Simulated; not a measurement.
# Mg2P2O7: one candidate structure

Aim: relax Mg2P2O7 from this start, structure reported for this formula (C2/m, No. 12), and see where it ends.

Program: an electronic-structure code. Level of theory: DFT PBE, scalar-relativistic, plane waves, PAW. These are calculated values, not measurements.

## Step 1: The starting structure

The structure is monoclinic, space group C2/m (No. 12). Conventional cell: a = 6.490 Å, b = 8.280 Å, c = 4.510 Å, α = 90.00°, β = 104.08°, γ = 90.00°. Around Mg (site symmetry 2) lie 6 O at 2.01 to 2.19 Å. Around P (site symmetry m) lie 4 O at 1.55 to 1.67 Å. Around O (site symmetry 2/m) lie 2 P at 1.59 Å. O (site symmetry 1) is surrounded by 1 P at 1.55 Å and 2 Mg at 2.01 to 2.19 Å. Around O (site symmetry m) lie 1 P at 1.67 Å and 2 Mg at 2.04 Å.

As a file:

```
CELL_PARAMETERS angstrom
3.24500 -4.14000 0.00000
3.24500 4.14000 0.00000
-1.09718 0.00000 4.37451
ATOMIC_POSITIONS crystal
Mg 0.69400 0.30600 0.50000
Mg 0.30600 0.69400 0.50000
P 0.21700 0.21700 0.89500
P 0.78300 0.78300 0.10500
O 0.00000 0.00000 0.00000
O 0.07800 0.38800 0.71000
O 0.61200 0.92200 0.29000
O 0.92200 0.61200 0.29000
O 0.38800 0.07800 0.71000
O 0.40500 0.40500 0.22200
O 0.59500 0.59500 0.77800
```

## Step 2: Probe: one point at the start

input.yaml

```yaml
crystal:
  lattice:
    - [3.245, -4.14, 0.0]
    - [3.245, 4.14, 0.0]
    - [-1.09718, 0.0, 4.37451]
  atoms:
    - { symbol: Mg, position: [0.694, 0.306, 0.5] }
    - { symbol: Mg, position: [0.306, 0.694, 0.5] }
    - { symbol: P, position: [0.217, 0.217, 0.895] }
    - { symbol: P, position: [0.783, 0.783, 0.105] }
    - { symbol: O, position: [0.0, 0.0, 0.0] }
    - { symbol: O, position: [0.078, 0.388, 0.71] }
    - { symbol: O, position: [0.612, 0.922, 0.29] }
    - { symbol: O, position: [0.922, 0.612, 0.29] }
    - { symbol: O, position: [0.388, 0.078, 0.71] }
    - { symbol: O, position: [0.405, 0.405, 0.222] }
    - { symbol: O, position: [0.595, 0.595, 0.778] }
basis:
  ecutwfc: 420
kpoints:
  mp_grid: { grid: [4, 4, 4] }
hamiltonian:
  xc: pbe
scf:
  occupations: { method: gaussian, width: 0.1 }
  lower_state_search: "off"
output:
  forces: true
  stress: true
  eigenvalues: true
```

Launch:

```
> dft run input.yaml --threads 1 --pin off --max-ram 2560MiB --backend cpu --events-out ev --progress --plain --runs-dir out
```

Log, shortened:

```text
[...]
SCF converged after 7 iterations
Free energy (F): -9340.348063 eV
[...]
E sigma→0 (E₀):  -9340.348063 eV
Fermi energy:    8.149432 eV
[...]
--- Forces (eV/Å), atoms counted from 1 ---
  atom   1  Mg     0.00000000     0.77882405     0.00000000
  atom   2  Mg     0.00000000    -0.77882405     0.00000000
  atom   3  P      3.75487413     0.00000000     2.54803703
  atom   4  P     -3.75487413     0.00000000    -2.54803703
  atom   5  O      0.00000000     0.00000000     0.00000000
  atom   6  O     -1.13830882    -0.76359693     0.71720568
  atom   7  O      1.13830882    -0.76359693    -0.71720568
  atom   8  O      1.13830882     0.76359693    -0.71720568
[...]
--- Stress (GPa, compression-positive) ---
       -0.403746       0.000000      -5.920663
        0.000000       1.887712       0.000000
       -5.920646       0.000000      -6.566588
  P = ⅓ Tr σ = -1.6942 GPa (-16.942 kbar)
--- Band table (eV; the first three rows and the last of 24) ---
[...]
```

Run time: 12 s. Hardware: 1 thread of Arm Neoverse V1, shared host; peak memory 0.39 GiB.

The probe gives pressure -1.7 GPa, largest force 4.66 eV/Å, gap on this mesh 4.53 eV. With stress or forces this large, a rough relaxation on a coarse mesh goes ahead of the careful one.

[end of part 1 of 4]
